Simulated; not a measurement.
# TiAgHg2: single points about a listed cell

Each case is one self-consistent run.

Computed with an electronic-structure code (DFT PBEsol, scalar-relativistic, plane waves, PAW, unless a step's input says otherwise).

1 further run of the same task is left out (set aside as unsound or not needed).

## 1. The starting structure

Symmetry: P4/mmm, No. 123, tetragonal system. Conventional cell: a = 4.150 Å, b = 4.150 Å, c = 4.060 Å, α = 90.00°, β = 90.00°, γ = 90.00°. Ti (site symmetry 4/mmm) has 8 Hg at 2.90 Å and 4 Ag at 2.93 Å as nearest neighbours. Ag (site symmetry 4/mmm) is surrounded by 8 Hg at 2.90 Å and 4 Ti at 2.93 Å. Around Hg (site symmetry mmm) lie 4 Ti at 2.90 Å and 4 Ag at 2.90 Å and 4 Hg at 2.93 Å.

As a file:

```
Ti Ag Hg
1.0
     4.15000    0.00000    0.00000
     0.00000    4.15000    0.00000
     0.00000    0.00000    4.06000
Ti Ag Hg
1 1 2
Cartesian
  2.0750 2.0750 0.0000
  0.0000 0.0000 0.0000
  0.0000 2.0750 2.0300
  2.0750 0.0000 2.0300
```

The structure comes from the Crystallography Open Database.

## 2. A change within the space group

What differs from the listed cell: strain xx, yy, zz, yz, xz, xy = -4.3, -4.3, +4.7, +0.0, +0.0, +0.0 %.

Input file input.yaml:

```yaml
crystal:
  lattice:
    - [3.9732515, 0.0, 0.0]
    - [0.0, 3.9732515, 0.0]
    - [0.0, 0.0, 4.2524846]
  atoms:
    - { symbol: Ti, position: [0.5, 0.5, 0.0] }
    - { symbol: Ag, position: [0.0, 0.0, 0.0] }
    - { symbol: Hg, position: [0.0, 0.5, 0.5] }
    - { symbol: Hg, position: [0.5, 0.0, 0.5] }
basis:
  ecutwfc: 420
kpoints:
  mp_grid: { grid: [10, 10, 10] }
hamiltonian:
  xc: pbesol
scf:
  occupations: { method: gaussian, width: 0.1 }
output:
  forces: true
  stress: true
  eigenvalues: true
```

On the command line:

```bash
$ dft run input.yaml --threads 1 --pin off --max-ram 1331MiB --backend cpu --events-out ev --progress --plain --runs-dir out
```

Output, cut to the lines that bear on the results:

```text
Warning: RAYON_NUM_THREADS=1 ignored (pool sized by the plan → 1); use --threads N
[...]
Pseudopotentials: kind: paw
Pseudopotential: Ti, paw, valence charge 12, recommended cutoff 420 eV (normal), Ti.paw
Pseudopotential: Ag, paw, valence charge 19, recommended cutoff 420 eV (normal), Ag.paw
Pseudopotential: Hg, paw, valence charge 20, recommended cutoff 420 eV (normal), Hg.paw
Functional definition: PBEsol
[...]
Crystal: 4 atoms, lattice volume = 67.133 Å³
Basis set: ecut = 420 eV, 1311 PW (Γ), exchange–correlation on 54×54×60 points (8 copies of the dense FFT grid, shifted against one another)
Bands: 43, of which v1, the nominal top of the filled ones, is band 36 counted from 1 (35 counted from 0)
Symmetry: 16 space group operations
Space group: P4/mmm (ITA 123), of the structure as read, at distance tolerance 4.1e-5 Å
k-points: 126 of 1000
[...]
SCF iter   1: F=—  HF=-37331.701939 eV  |F-HF|=—  |Δ(HF+E_count)|=         —  Δρ=1.39e-2  dr2=1.86e-1  ethr=1.77e-3  ⟨swp⟩=5.3  Hψ=16743  notcnv=0
[...]
SCF iter   7: F=-37331.670139 eV  HF=-37331.670139 eV  |F-HF|=3.04e-8  |Δ(HF+E_count)|=   2.35e-7  Δρ=1.02e-5  dr2=6.77e-8  ethr=1.41e-10  ⟨swp⟩=7.0  Hψ=21002  notcnv=0
[...]
SCF converged after 7 iterations
Free energy (F): -37331.670139 eV
[...]
E sigma→0 (E₀):  -37331.659228 eV
Entropy (-TS):   -0.021822 eV (-5.455 meV/atom)
Fermi energy:    19.299894 eV
[...]
--- Forces (eV/Å), atoms counted from 1 ---
  atom   1  Ti     0.00000000     0.00000000     0.00000000
  atom   2  Ag     0.00000000     0.00000000     0.00000000
  atom   3  Hg     0.00000000     0.00000000     0.00000000
  atom   4  Hg     0.00000000    -0.00000000     0.00000000
[...]
--- Stress (GPa, compression-positive) ---
       17.069175       0.000000       0.000000
        0.000000      17.069175       0.000000
        0.000000       0.000000       9.657667
  P = ⅓ Tr σ = 14.5987 GPa (145.987 kbar)
--- Band table (eV; the first three rows and the last of 126) ---
[...]
```

It took 20 s on 1 thread of an Arm CPU, shared host; peak memory 0.53 GiB.

## 3. A distortion of lower symmetry

What differs from the listed cell: strain xx, yy, zz, yz, xz, xy = +3.0, +3.0, +9.0, +0.0, +0.0, +0.0 %; atoms moved by 0.25 Å root mean square, at most 0.43 Å.

Input file input.yaml:

```yaml
crystal:
  lattice:
    - [4.273006, 0.0, 0.0]
    - [0.0, 4.273006, 0.0]
    - [0.0, 0.0, 4.4239384]
  atoms:
    - { symbol: Ti, position: [0.5, 0.5, -0.0300116003] }
    - { symbol: Ag, position: [0.0, 0.0, 0.1064944937] }
    - { symbol: Hg, position: [0.0, 0.5, 0.4617585533] }
    - { symbol: Hg, position: [0.5, 0.0, 0.4617585533] }
basis:
  ecutwfc: 420
kpoints:
  mp_grid: { grid: [10, 10, 10] }
hamiltonian:
  xc: pbesol
scf:
  occupations: { method: gaussian, width: 0.1 }
output:
  forces: true
  stress: true
  eigenvalues: true
```

On the command line:

```bash
$ dft run input.yaml --threads 1 --pin off --max-ram 1331MiB --backend cpu --events-out ev --progress --plain --runs-dir out
```

Output, cut to the lines that bear on the results:

```text
Warning: RAYON_NUM_THREADS=1 ignored (pool sized by the plan → 1); use --threads N
[...]
Pseudopotentials: kind: paw
Pseudopotential: Ti, paw, valence charge 12, recommended cutoff 420 eV (normal), Ti.paw
Pseudopotential: Ag, paw, valence charge 19, recommended cutoff 420 eV (normal), Ag.paw
Pseudopotential: Hg, paw, valence charge 20, recommended cutoff 420 eV (normal), Hg.paw
Functional definition: PBEsol
[...]
Crystal: 4 atoms, lattice volume = 80.775 Å³
Basis set: ecut = 420 eV, 1607 PW (Γ), exchange–correlation on 60×60×60 points (8 copies of the dense FFT grid, shifted against one another)
Bands: 43, of which v1, the nominal top of the filled ones, is band 36 counted from 1 (35 counted from 0)
Symmetry: 8 space group operations
Space group: P4mm (ITA 99), of the structure as read, at distance tolerance 4.3e-5 Å
k-points: 126 of 1000 (time reversal used)
[...]
SCF iter   1: F=—  HF=-37331.145841 eV  |F-HF|=—  |Δ(HF+E_count)|=         —  Δρ=1.03e-2  dr2=1.14e-1  ethr=1.77e-3  ⟨swp⟩=5.6  Hψ=17102  notcnv=0
[...]
SCF iter   8: F=-37331.127480 eV  HF=-37331.127480 eV  |F-HF|=1.17e-8  |Δ(HF+E_count)|=   1.37e-8  Δρ=4.40e-6  dr2=1.92e-8  ethr=1.41e-10  ⟨swp⟩=8.0  Hψ=17253  notcnv=0
[...]
SCF converged after 8 iterations
Free energy (F): -37331.127480 eV
[...]
E sigma→0 (E₀):  -37331.113150 eV
Entropy (-TS):   -0.028660 eV (-7.165 meV/atom)
Fermi energy:    15.274801 eV
[...]
--- Forces (eV/Å), atoms counted from 1 ---
  atom   1  Ti     0.00000000     0.00000000    -0.11898442
  atom   2  Ag    -0.00000000     0.00000000    -2.64114204
  atom   3  Hg     0.00000000     0.00000000     1.38008166
  atom   4  Hg     0.00000000     0.00000000     1.38008166
[...]
--- Stress (GPa, compression-positive) ---
        0.718403       0.000000      -0.000000
        0.000000       0.718403       0.000000
       -0.000000       0.000000      -3.424060
  P = ⅓ Tr σ = -0.6624 GPa (-6.624 kbar)
--- Band table (eV; the first three rows and the last of 126) ---
[...]
```

Run time: 40 s. Hardware: 1 thread of an Arm CPU, shared host; peak memory 0.55 GiB.

## 4. A distortion that keeps the symmetry

What differs from the listed cell: strain xx, yy, zz, yz, xz, xy = -3.6, -3.6, -2.1, +0.0, +0.0, +0.0 %.

Input file input.yaml:

```yaml
crystal:
  lattice:
    - [4.000517, 0.0, 0.0]
    - [0.0, 4.000517, 0.0]
    - [0.0, 0.0, 3.9746588]
  atoms:
    - { symbol: Ti, position: [0.5, 0.5, 0.0] }
    - { symbol: Ag, position: [0.0, 0.0, 0.0] }
    - { symbol: Hg, position: [0.0, 0.5, 0.5] }
    - { symbol: Hg, position: [0.5, 0.0, 0.5] }
basis:
  ecutwfc: 420
kpoints:
  mp_grid: { grid: [10, 10, 10] }
hamiltonian:
  xc: pbesol
scf:
  occupations: { method: gaussian, width: 0.1 }
output:
  forces: true
  stress: true
  eigenvalues: true
  populations: true
```

On the command line:

```bash
$ dft run input.yaml --threads 1 --pin off --max-ram 1331MiB --backend cpu --events-out ev --progress --plain --runs-dir out
```

Output, cut to the lines that bear on the results:

```text
Warning: RAYON_NUM_THREADS=1 ignored (pool sized by the plan → 1); use --threads N
[...]
Pseudopotentials: kind: paw
Pseudopotential: Ti, paw, valence charge 12, recommended cutoff 420 eV (normal), Ti.paw
Pseudopotential: Ag, paw, valence charge 19, recommended cutoff 420 eV (normal), Ag.paw
Pseudopotential: Hg, paw, valence charge 20, recommended cutoff 420 eV (normal), Hg.paw
Functional definition: PBEsol
[...]
Crystal: 4 atoms, lattice volume = 63.611 Å³
Basis set: ecut = 420 eV, 1237 PW (Γ), exchange–correlation on 54×54×54 points (8 copies of the dense FFT grid, shifted against one another)
Bands: 43, of which v1, the nominal top of the filled ones, is band 36 counted from 1 (35 counted from 0)
Symmetry: 16 space group operations
Space group: P4/mmm (ITA 123), of the structure as read, at distance tolerance 4.0e-5 Å
k-points: 126 of 1000
[...]
SCF converged after 7 iterations
Free energy (F): -37331.343394 eV
[...]
E sigma→0 (E₀):  -37331.332278 eV
Entropy (-TS):   -0.022232 eV (-5.558 meV/atom)
Fermi energy:    20.618699 eV
[...]
--- Forces (eV/Å), atoms counted from 1 ---
  atom   1  Ti     0.00000000    -0.00000000     0.00000000
  atom   2  Ag     0.00000000     0.00000000     0.00000000
  atom   3  Hg     0.00000000    -0.00000000     0.00000000
  atom   4  Hg     0.00000000    -0.00000000     0.00000000
[...]
--- Stress (GPa, compression-positive) ---
       26.243260       0.000000       0.000000
        0.000000      26.243260       0.000000
        0.000000       0.000000      22.979922
  P = ⅓ Tr σ = 25.1555 GPa (251.555 kbar)
--- Band table (eV; the first three rows and the last of 126) ---
[...]
--- Löwdin populations: 4 sites ---
  site symbol       q [e]
     0     Ti     12.2348
     1     Ag     18.9575
     2     Hg     19.2476
     3     Hg     19.2476
  spilling = 0.018486 (of n_electrons = 71.000000)
```

Run time: 24 s. Hardware: 1 thread of an Arm CPU, shared host; peak memory 0.51 GiB.

By site:

```tsv
atom	Löwdin electrons
Ti1	12.23
Ag2	18.96
Hg3	19.25
Hg4	19.25
```

The Löwdin counts miss 1.31 of the 71 electrons, which the atomic orbitals do not span, so they are no charges.

## 5. Results

```
step                                  case  energy (meV/atom)  pressure (GPa)  largest force (eV/Å)  gap on the mesh (eV)
   2       a change within the space group               +0.0            14.6                  0.00                  0.00
   3        a distortion of lower symmetry             +136.5            -0.7                  2.64                  0.00
   4  a distortion that keeps the symmetry              +81.7            25.2                  0.00                  0.00
```

Energies are counted from step 2, with the smearing taken to zero. A gap of 0.00 means none on the mesh at this level.

Among the distorted cells of the listed formula and level the largest force, 2.64 eV/Å, acts on Ag2 in step 3. The distorted cells of the listed formula and level show no gap on the mesh. The runs treat Hg without spin-orbit coupling.
